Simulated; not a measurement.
# Ti2Tl: what a guessed cell relaxes into, part 2 of 2

Where does this trial cell of Ti2Tl go when cell and atoms are let free?

DFT PBE, scalar-relativistic, plane waves, PAW. The steps go on from the part before.

### Step 5. Full relaxation

The end of the coarse run is made exact in the group found at a tolerance of 0.06 Å and reduced to its primitive cell.

Contents of input.yaml:

```yaml
crystal:
  lattice:
    - [0.0, 3.2365167036, 3.2365167036]
    - [3.2365167036, 0.0, 3.2365167036]
    - [3.2365167036, 3.2365167036, 0.0]
  atoms:
    - { symbol: Ti, position: [0.25, 0.25, 0.25], spin: 0.88 }
    - { symbol: Ti, position: [0.75, 0.75, 0.75], spin: 0.88 }
    - { symbol: Tl, position: [0.0, 0.0, 0.0] }
basis:
  ecutwfc: 420
kpoints:
  mp_grid: { grid: [12, 12, 12] }
hamiltonian:
  xc: pbe
scf:
  occupations: { method: gaussian, width: 0.1 }
output:
  forces: true
  stress: true
  eigenvalues: true
  populations: true
  write_density: true
  write_potential: true
  elf: true
  volumetric_format: npy
magnetization:
  spin_polarized: true
relax:
  adjacent_minimum: "off"
  f_tol: 0.01
  max_steps: 80
  cell: { stress_tol: 0.05 }
```

The run is started by

```console
dft run input.yaml --threads 1 --pin off --max-ram 2048MiB --backend cpu --events-out ev --progress --plain --runs-dir out
```

Log:

```text
Warning: RAYON_NUM_THREADS=1 ignored (pool sized by the plan → 1); use --threads N
Engine: dft, aarch64-unknown-linux-gnu
Pseudopotentials: kind: paw
Pseudopotential: Ti, paw, valence charge 12, recommended cutoff 420 eV (normal), Ti.paw
Pseudopotential: Tl, paw, valence charge 13, recommended cutoff 420 eV (normal), Tl.paw
Functional definition: PBE
  parameter kappa = 0.804
  parameter beta = 0.06672455060314922
  exchange = pbe_x(kappa = kappa, mu = beta*pi^2/3)
  correlation = pbe_c(beta = beta)
Crystal: 3 atoms, lattice volume = 67.805 Å³
Basis set: ecut = 420 eV, 1363 PW (Γ), exchange–correlation on 64×64×64 points (8 copies of the dense FFT grid, shifted against one another)
Bands: 24, of which v1, the nominal top of the filled ones, is band 19 counted from 1 (18 counted from 0)
Symmetry: 48 space group operations
Space group: Fm-3m (ITA 225), of the structure as read, at distance tolerance 4.1e-5 Å
Magnetic group: BNS 225.116 (UNI 1618), of the structure as read, at distance tolerance 4.1e-5 Å
k-points: 72 of 1728
Non-local potential: Ti, projectors of the file, l = 0: 3, l = 1: 2, l = 2: 3, l = 3: 1
Non-local potential: Tl, projectors of the file, l = 0: 2, l = 1: 2, l = 2: 2, l = 3: 1
PAW form: soft (Blöchl's): semilocal exchange-correlation on the pseudo side does not see the compensation charge
PAW one-centre angular grid: Ti, 590 points (default); XC on 64 Gauss nodes
PAW one-centre angular grid: Tl, 590 points (default); XC on 64 Gauss nodes
Initial density: superposition of atomic densities (chi_scale 0.1, normalization cell)
Starting moments: Σ|m| = 1.76 μB on 2 of 3 sites
Initial wavefunctions: pseudopotential atomic-orbital guess
Functional: x = pbe(κ = 0.804, μ = 0.2195149727645171), c = pbe(β = 0.06672455060314922)
iter 1 solved again at ethr=2.73e-3 eV; its pass at ethr=3.10e-3 eV (dr2=1.01e0 eV) is discarded
SCF iter   1: F=—  HF=-16442.037123 eV  |F-HF|=—  |Δ(HF+E_count)|=         —  Δρ=2.73e-2 (↑2.73e-2 ↓1.77e-2)  dr2=1.01e0  dr2_m=7.27e-2  M=1.555 μB ∫|m|=1.595 μB  β_m=0.30  ethr=2.73e-3  ⟨swp⟩=1.0  Hψ=18306  notcnv=0
Mixer restart at iter 1: flushing history
preconditioner: auto → Kerker (q_TF=auto, 2.466 Å⁻¹)  [metal: Δε(μ)=0.006 eV  Ē_g=7.834 eV  σ=0.100 eV  W_gap=0.03  n_scr=14 (ndim 8)  ℏωp=20.7 eV  f_vac=0.000  D(μ)=4.70/eV (n_scr^D=58)]
spin=Collinear: Kerker preconditioning applied to the charge; magnetization (m = ρ↑ − ρ↓) channel mixes plain (no charge-response kernel on spin).
SCF iter   2: F=—  HF=-16441.784263 eV  |F-HF|=—  |Δ(HF+E_count)|=   2.53e-1  Δρ=1.81e-2 (↑1.81e-2 ↓1.24e-2)  dr2=4.23e-1  dr2_m=3.70e-2  M=1.575 μB ∫|m|=1.623 μB  β_m=0.56  ethr=2.73e-3  ⟨swp⟩=2.2  Hψ=4398  notcnv=0
SCF iter   3: F=—  HF=-16441.803180 eV  |F-HF|=—  |Δ(HF+E_count)|=   1.89e-2  Δρ=4.76e-3 (↑4.76e-3 ↓3.87e-3)  dr2=3.03e-2  dr2_m=3.45e-3  M=1.651 μB ∫|m|=1.711 μB  β_m=0.78  ethr=1.14e-3  ⟨swp⟩=2.1  Hψ=5816  notcnv=0  defer=2
SCF iter   4: F=—  HF=-16441.835489 eV  |F-HF|=—  |Δ(HF+E_count)|=         —  Δρ=4.43e-3 (↑4.43e-3 ↓3.74e-3)  dr2=5.59e-3  dr2_m=9.84e-3  M=1.899 μB ∫|m|=1.961 μB  β_m=0.78  ethr=8.19e-5  ⟨swp⟩=2.0  Hψ=5717  notcnv=0  defer=35
Mixer restart at iter 4: flushing history
SCF iter   5: F=—  HF=-16441.836006 eV  |F-HF|=—  |Δ(HF+E_count)|=   5.17e-4  Δρ=2.35e-3 (↑2.23e-3 ↓2.35e-3)  dr2=2.35e-3  dr2_m=3.06e-3  M=1.969 μB ∫|m|=2.038 μB  β_m=0.89  ethr=1.51e-5  ⟨swp⟩=2.1  Hψ=4666  notcnv=0  defer=35
SCF iter   6: F=—  HF=-16441.836514 eV  |F-HF|=—  |Δ(HF+E_count)|=   5.08e-4  Δρ=5.10e-4 (↑5.00e-4 ↓5.10e-4)  dr2=8.23e-4  dr2_m=7.07e-6  M=2.038 μB ∫|m|=2.122 μB  β_m=0.76  ethr=6.34e-6  ⟨swp⟩=2.0  Hψ=5917  notcnv=0  defer=37
SCF iter   7: F=—  HF=-16441.836673 eV  |F-HF|=—  |Δ(HF+E_count)|=   1.59e-4  Δρ=2.73e-4 (↑2.72e-4 ↓2.73e-4)  dr2=1.11e-4  dr2_m=3.55e-5  M=2.038 μB ∫|m|=2.122 μB  β_m=0.88  ethr=2.22e-6  ⟨swp⟩=2.0  Hψ=5738  notcnv=0  defer=37
SCF iter   8: F=—  HF=-16441.836658 eV  |F-HF|=—  |Δ(HF+E_count)|=   1.52e-5  Δρ=2.64e-4 (↑2.64e-4 ↓2.63e-4)  dr2=1.80e-5  dr2_m=4.10e-5  M=2.029 μB ∫|m|=2.113 μB  β_m=0.83  ethr=2.99e-7  ⟨swp⟩=2.5  Hψ=5096  notcnv=0  defer=37
SCF iter   9: F=—  HF=-16441.836655 eV  |F-HF|=—  |Δ(HF+E_count)|=   3.54e-6  Δρ=1.93e-5 (↑1.81e-5 ↓1.93e-5)  dr2=1.28e-6  dr2_m=4.74e-8  M=2.033 μB ∫|m|=2.118 μB  β_m=0.92  ethr=4.86e-8  ⟨swp⟩=2.5  Hψ=5957  notcnv=0  defer=37
SCF iter  10: F=—  HF=-16441.836655 eV  |F-HF|=—  |Δ(HF+E_count)|=   6.09e-7  Δρ=4.73e-6 (↑4.35e-6 ↓4.73e-6)  dr2=6.82e-8  dr2_m=2.28e-9  M=2.033 μB ∫|m|=2.118 μB  β_m=0.96  ethr=3.47e-9  ⟨swp⟩=2.2  Hψ=4391  notcnv=0  defer=37
SCF iter  11: F=—  HF=-16441.836655 eV  |F-HF|=—  |Δ(HF+E_count)|=   3.17e-8  Δρ=3.63e-6 (↑3.63e-6 ↓3.33e-6)  dr2=1.60e-9  dr2_m=6.95e-9  M=2.033 μB ∫|m|=2.117 μB  β_m=0.95  ethr=1.84e-10  ⟨swp⟩=6.6  Hψ=19242  notcnv=0
SCF iter  12: F=-16441.836655 eV  HF=-16441.836655 eV  |F-HF|=8.37e-11  |Δ(HF+E_count)|=   9.70e-9  Δρ=2.75e-7 (↑2.75e-7 ↓1.88e-7)  dr2=9.95e-11  dr2_m=9.09e-12  M=2.033 μB ∫|m|=2.117 μB  ethr=4.31e-12  ⟨swp⟩=6.5  Hψ=15613  notcnv=0
the search or the solves at the SCF's close seem to have found levels that the self-consistency loop had missed (the run counts 1). By its estimate they hold under 1e-12 electrons; where the run keeps them, the occupations were computed again with them
SCF 1 converged in 12 iterations: F = -16441.836655 eV  dr2 = 9.95e-11
relax step   1: F+E_penalty+E_count = -16441.83665533 eV  Δ(F+E_penalty+E_count) = +0.000e0 eV  max|allowed force component| = 8.481e-18 eV/Å  Δτ_max = 0.0000 Å  P = +1.680 GPa  Ω = 67.805 Å³  (12 SCF iters, dr2 threshold 1.00e-7 eV, accepted)
[... 17 lines left out ...]
relax step   2: F+E_penalty+E_count = -16441.83708997 eV  Δ(F+E_penalty+E_count) = -4.346e-4 eV  max|allowed force component| = 3.547e-17 eV/Å  Δτ_max = 0.0000 Å  P = -1.447 GPa  Ω = 70.568 Å³  energy of the carried Pulay correction = -5.988e-4 eV  (7 SCF iters, dr2 threshold 3.00e-7 eV, accepted)
[... 12 lines left out ...]
relax step   3: F+E_penalty+E_count = -16441.84358172 eV  Δ(F+E_penalty+E_count) = -6.492e-3 eV  max|allowed force component| = 7.170e-17 eV/Å  Δτ_max = 0.0000 Å  P = -0.053 GPa  Ω = 69.262 Å³  energy of the carried Pulay correction = -3.187e-4 eV  (7 SCF iters, dr2 threshold 3.00e-7 eV, accepted)
[... 10 lines left out ...]
relax step   4: F+E_penalty+E_count = -16441.84359974 eV  Δ(F+E_penalty+E_count) = -1.802e-5 eV  max|allowed force component| = 6.785e-17 eV/Å  Δτ_max = 0.0000 Å  P = -0.001 GPa  Ω = 69.216 Å³  energy of the carried Pulay correction = -3.087e-4 eV  (5 SCF iters, dr2 threshold 7.13e-9 eV, accepted)
[... 10 lines left out ...]
relax step   5: F+E_penalty+E_count = -16441.84390000 eV  Δ(F+E_penalty+E_count) = -3.003e-4 eV  max|allowed force component| = 6.939e-17 eV/Å  Δτ_max = 0.0000 Å  P = -0.004 GPa  Ω = 69.216 Å³  stress off target by 4.20e-3 GPa  SCF on the basis re-selected at this cell (its energy is not comparable with the rows above)  (6 SCF iters)
basis re-selected at this cell: Δ(F+E_penalty+E_count) = -3.003e-4 eV, ΔP = -0.003 GPa vs the last step (what re-selecting the basis moved, of the pressure what is left beyond the Pulay correction that the steps carried, after the strain that the cell walked since its last selection, with what the two solves' SCF thresholds leave and, on support functions, any second-order correction that the steps lacked; it is no measure of the basis error at this ecutwfc). This SCF's stress stands 4.20e-3 GPa from its target on what of the cell is left free (relax.cell.stress_tol is 5.00e-2 GPa) and its largest allowed force component is 6.94e-17 eV/Å (relax.f_tol is 1.00e-2 eV/Å): within both
SCF converged after 6 iterations
Magnetization: 2.0777 μB (19.5388 up, 17.4612 down)
Absolute magnetization: 2.1691 μB (∫|ρ↑−ρ↓|, with the PAW one-centre terms)
Spin contamination: 0.0272 ħ² per cell (⟨S²⟩ above its minimum at these occupations)
Per-site moments (μB) at R_I (Å): [(0.8121130735240436, 1.164159751334143), (0.8121130735240434, 1.1641597513341426), (-0.010515625210556032, 1.1641597513341426)]
Free energy (F): -16441.843900 eV
Harris-Foulkes:  -16441.843900 eV  (|F-HF|=7.28e-12)
Internal energy: -16441.831716 eV  (E = F + TS)
E sigma→0 (E₀):  -16441.837808 eV
Entropy (-TS):   -0.012184 eV (-4.061 meV/atom)
Fermi energy:    10.685113 eV
--- Per-component energies (eV) ---
  E_band       = -375.602086
  E_kinetic    = 876.613127
  E_local      = -2922.532158  (includes V_loc(G=0)·N_el)
  E_nonlocal   = 334.947751
  E_hartree    = 1168.880493
  E_xc         = -423.551864
  E_vxc        = -383.760197  (∫ρ·V_xc dr)
  E_paw        = -12262.106149  (= ΣΔE_a)
  E_vpaw       = -618.631854  (= ΣTr[D̂ρ^β])
  E_aug_tail   = 0.000268  (compensation charges beyond the density's cutoff)
  E_ewald      = -3214.083185
  E_smearing   = -0.012184  (= −TS)
  E_closure    = -0.000000  (closes the sum)
  Σ components = -16441.843900   (vs F -16441.843900, Δ=0.00e0)
--- Forces (eV/Å), atoms counted from 1 ---
  atom   1  Ti     0.00000000     0.00000000     0.00000000
  atom   2  Ti    -0.00000000    -0.00000000    -0.00000000
  atom   3  Tl     0.00000000    -0.00000000    -0.00000000
  max |Σ_I F_I| component: 9.25e-18 eV/Å
--- Stress (GPa, compression-positive) ---
       -0.004196      -0.000000      -0.000000
       -0.000000      -0.004196      -0.000000
       -0.000000      -0.000000      -0.004196
  P = ⅓ Tr σ = -0.0042 GPa (-0.042 kbar)
--- Band table (eV; the first three rows and the last of 144) ---
  k-point 0 ↑: bands = ["-46.9344", "-46.9047", "-23.2299", "-23.2299", "-23.2299", "-23.1330", "-23.1330", "-23.1330", "-0.7304", "-0.7304", "-0.7304", "-0.6031", "-0.6031", "2.1466", "8.9244", "8.9244", "8.9244", "9.6243", "9.6243", "12.2596", "12.2596", "12.2596", "12.4283", "12.4283"]
  k-point 1 ↑: bands = ["-46.9339", "-46.9052", "-23.2282", "-23.2282", "-23.2282", "-23.1351", "-23.1347", "-23.1347", "-0.7327", "-0.7298", "-0.7298", "-0.6016", "-0.6016", "2.2135", "8.8201", "8.9498", "8.9498", "9.6547", "9.6547", "12.1803", "12.2201", "12.2201", "12.3340", "12.3340"]
  k-point 2 ↑: bands = ["-46.9324", "-46.9066", "-23.2235", "-23.2235", "-23.2235", "-23.1412", "-23.1396", "-23.1396", "-0.7396", "-0.7284", "-0.7284", "-0.5971", "-0.5971", "2.4079", "8.5389", "9.0201", "9.0201", "9.7491", "9.7491", "11.9658", "12.0477", "12.0477", "12.1406", "12.1406"]
  k-point 71 ↓: bands = ["-46.1614", "-46.1614", "-22.4894", "-22.4844", "-22.4222", "-22.4222", "-22.3615", "-22.3590", "-0.7580", "-0.7580", "-0.7058", "-0.5904", "-0.5454", "4.0136", "8.5379", "8.5379", "9.8565", "10.4767", "11.2750", "11.2750", "11.8930", "11.8930", "12.0850", "12.2562"]
--- Relaxed structure (4 steps of the walk, 4 accepted, 1 SCFs on fresh bases) ---
  F+E_penalty+E_count = -16441.84390000 eV   max|allowed force component| = 6.939e-17 eV/Å   (the final SCF, on the basis selected at the relaxed cell)
  cell:  # Å, volume = 69.2156 Å³
    - [-1.2897660453970662e-34, 3.2588021615151286, 3.2588021615151286]
    - [3.2588021615151286, 4.315143189928824e-34, 3.2588021615151286]
    - [3.2588021615151286, 3.2588021615151286, 2.038148813158236e-34]
  atoms:
    - { symbol: Ti, position: [0.25, 0.25, 0.25] }
    - { symbol: Ti, position: [0.7500000000000001, 0.7500000000000001, 0.7500000000000001] }
    - { symbol: Tl, position: [4.341064088730675e-34, -3.5373163826306112e-34, -2.905062403024907e-34] }
--- Löwdin populations: 3 sites ---
  site symbol       q [e]    m [muB]
     0     Ti     11.2322     1.0562
     1     Ti     11.2322     1.0562
     2     Tl     14.3703    -0.0731
  spilling = 0.004469 (of n_electrons = 37.000000)
```

Run time: 2.5 min. Hardware: 1 thread of Arm Neoverse N1, shared host; peak memory 0.55 GiB.

Relaxation path:

| step | E - E(step 1) (eV/cell) | largest force component (eV/Å) | pressure (GPa) | volume (Å³) |
| --- | --- | --- | --- | --- |
| 1 | 0.0000 | 0.0000 | 1.68 | 67.81 |
| 2 | -0.0004 | 0.0000 | -1.45 | 70.57 |
| 3 | -0.0069 | 0.0000 | -0.05 | 69.26 |
| 4 | -0.0069 | 0.0000 | 0.00 | 69.22 |
| 5 | -0.0072 | 0.0000 | 0.00 | 69.22 |

Step 1 is the start. Step 5 repeats the geometry before it on a plane-wave basis chosen anew for that cell, so its energy need not be comparable with the rows above.

Lengths and angles in the start's conventional setting:

|  | before | after | change |
| --- | --- | --- | --- |
| a (Å) | 6.473 | 6.518 | +0.7 % |
| b (Å) | 6.473 | 6.518 | +0.7 % |
| c (Å) | 6.473 | 6.518 | +0.7 % |
| volume (Å³/atom) | 22.60 | 23.07 | +2.1 % |
| shortest distance (Å) | 2.803 | 2.822 | +0.7 % |
| space group (0.01 Å) | Fm-3m | Fm-3m | same |

Forces and stress were held to the start's 48 operations: a distortion of lower symmetry was not tested.

Per atom:

```tsv
atom	moment in the atom's sphere (μB)	Löwdin electrons
Ti1	0.81	11.23
Ti2	0.81	11.23
Tl3	-0.01	14.37
```

The Löwdin counts miss 0.17 of the 37 electrons, which the atomic orbitals do not span, so they are no charges.

Axes a, b and c in the maps are those of this run's conventional cell (a, b, c = 6.518, 6.518, 6.518 Å).

Density in a lattice plane of the grid's cell (edges 6.52 and 6.52 Å, at 0.250 of the third edge), which holds Ti.

Values in e/Å³, 12 rows by 12 columns:
```
0.13 0.14 0.18 0.26 0.18 0.14 0.13 0.14 0.18 0.26 0.18 0.14
0.13 0.18 1.40 4.43 1.40 0.18 0.13 0.18 1.40 4.43 1.40 0.18
0.14 0.26 4.43 9.91 4.43 0.26 0.14 0.26 4.43 9.91 4.43 0.26
0.13 0.18 1.40 4.43 1.40 0.18 0.13 0.18 1.40 4.43 1.40 0.18
0.13 0.14 0.18 0.26 0.18 0.14 0.13 0.14 0.18 0.26 0.18 0.14
0.14 0.13 0.13 0.14 0.13 0.13 0.14 0.13 0.13 0.14 0.13 0.13
0.13 0.14 0.18 0.26 0.18 0.14 0.13 0.14 0.18 0.26 0.18 0.14
0.13 0.18 1.40 4.43 1.40 0.18 0.13 0.18 1.40 4.43 1.40 0.18
0.14 0.26 4.43 9.91 4.43 0.26 0.14 0.26 4.43 9.91 4.43 0.26
0.13 0.18 1.40 4.43 1.40 0.18 0.13 0.18 1.40 4.43 1.40 0.18
0.13 0.14 0.18 0.26 0.18 0.14 0.13 0.14 0.18 0.26 0.18 0.14
0.14 0.13 0.13 0.14 0.13 0.13 0.14 0.13 0.13 0.14 0.13 0.13
```
Columns run along the first of these edges and rows up along the second, over one cell in 12 and 12 even steps from the bottom left corner. Atoms in the plane (fractional): Ti at (0.25, 0.25), Ti at (0.75, 0.75), Ti at (0.25, 0.75), Ti at (0.75, 0.25).

ELF in the same plane.

Ten even steps from ' ' (0.05) to '@' (0.65):
```
****++==--::::::--==++******++==--::::::--==++**
**++--....::--::....--++**++--....::--::....--++
**==....==%%@@%%==....==**==....==%%@@%%==....==
++--..==@@%%++##@@==..--++--..==@@%%++##@@==..--
++--::**@@==  ==@@**::--++--::**@@==  ==@@**::--
++--..==@@##++%%@@==..--++--..==@@##++%%@@==..--
**==....==%%@@%%==....==**==....==%%@@%%==....==
**++--....::--::....--++**++--....::--::....--++
****++==--::::::--==++******++==--::::::--==++**
********++++++++++**************++++++++++******
****++==--::::::--==++******++==--::::::--==++**
**++--....::--::....--++**++--....::--::....--++
**==....==%%@@%%==....==**==....==%%@@%%==....==
++--..==@@%%++##@@==..--++--..==@@%%++##@@==..--
++--::**@@==  ==@@**::--++--::**@@==  ==@@**::--
++--..==@@##++%%@@==..--++--..==@@##++%%@@==..--
**==....==%%@@%%==....==**==....==%%@@%%==....==
**++--....::--::....--++**++--....::--::....--++
****++==--::::::--==++******++==--::::::--==++**
********++++++++++**************++++++++++******
```
Columns run along the first of these edges and rows up along the second, over one cell in 24 and 20 even steps from the bottom left corner. Atoms in the plane (fractional): Ti at (0.25, 0.25), Ti at (0.75, 0.75), Ti at (0.25, 0.75), Ti at (0.75, 0.25).

Both are smooth fields of the valence electrons: close to the nuclei they are not physical.

Spin density (up less down) in a lattice plane of the grid's cell (edges 6.52 and 6.52 Å, at 0.250 of the third edge), which holds Ti.

Ten even steps from '0' (0.00 e/Å³) to '9' (0.64 e/Å³):
```
000000000000000000000000
000001210000000001210000
000003530000000003530000
001135753110001135753110
001368986310001368986310
001135753110001135753110
000003530000000003530000
000001210000000001210000
000000000000000000000000
000000000000000000000000
000000000000000000000000
000001210000000001210000
000003530000000003530000
001135753110001135753110
001368986310001368986310
001135753110001135753110
000003530000000003530000
000001210000000001210000
000000000000000000000000
000000000000000000000000
```
Columns run along the first of these edges and rows up along the second, over one cell in 24 and 20 even steps from the bottom left corner. Atoms in the plane (fractional): Ti at (0.25, 0.25), Ti at (0.75, 0.75), Ti at (0.25, 0.75), Ti at (0.75, 0.25).

The highest ELF values outside the cores: 0.48 between the atoms, 1.6 Å from Tl.

### Step 6. Outcome

The summary covers parts 1 to 2. Changes of volume or cell count from the first structure of part 1.

| quantity | value |
| --- | --- |
| symmetry at the end (tolerance 0.05 Å) | space group Fm-3m (No. 225) |
| conventional cell | a = 6.518 Å, b = 6.518 Å, c = 6.518 Å, α = 90.00°, β = 90.00°, γ = 90.00° |
| volume | 23.07 Å³/atom |
| energy over the elements | +0.55 eV/atom |
| gap on the mesh | none (metal) |
| total moment | 2.08 μB/cell |

What this shows: The space group Fm-3m (No. 225) is kept, and the volume per atom grows by 35.2 % from the first guess. With a positive formation energy it can't be a ground state. No finished test with a distortion of lower symmetry is shown, so the end may be a saddle point. The runs treat Tl without spin-orbit coupling. Other magnetic orders were not searched.
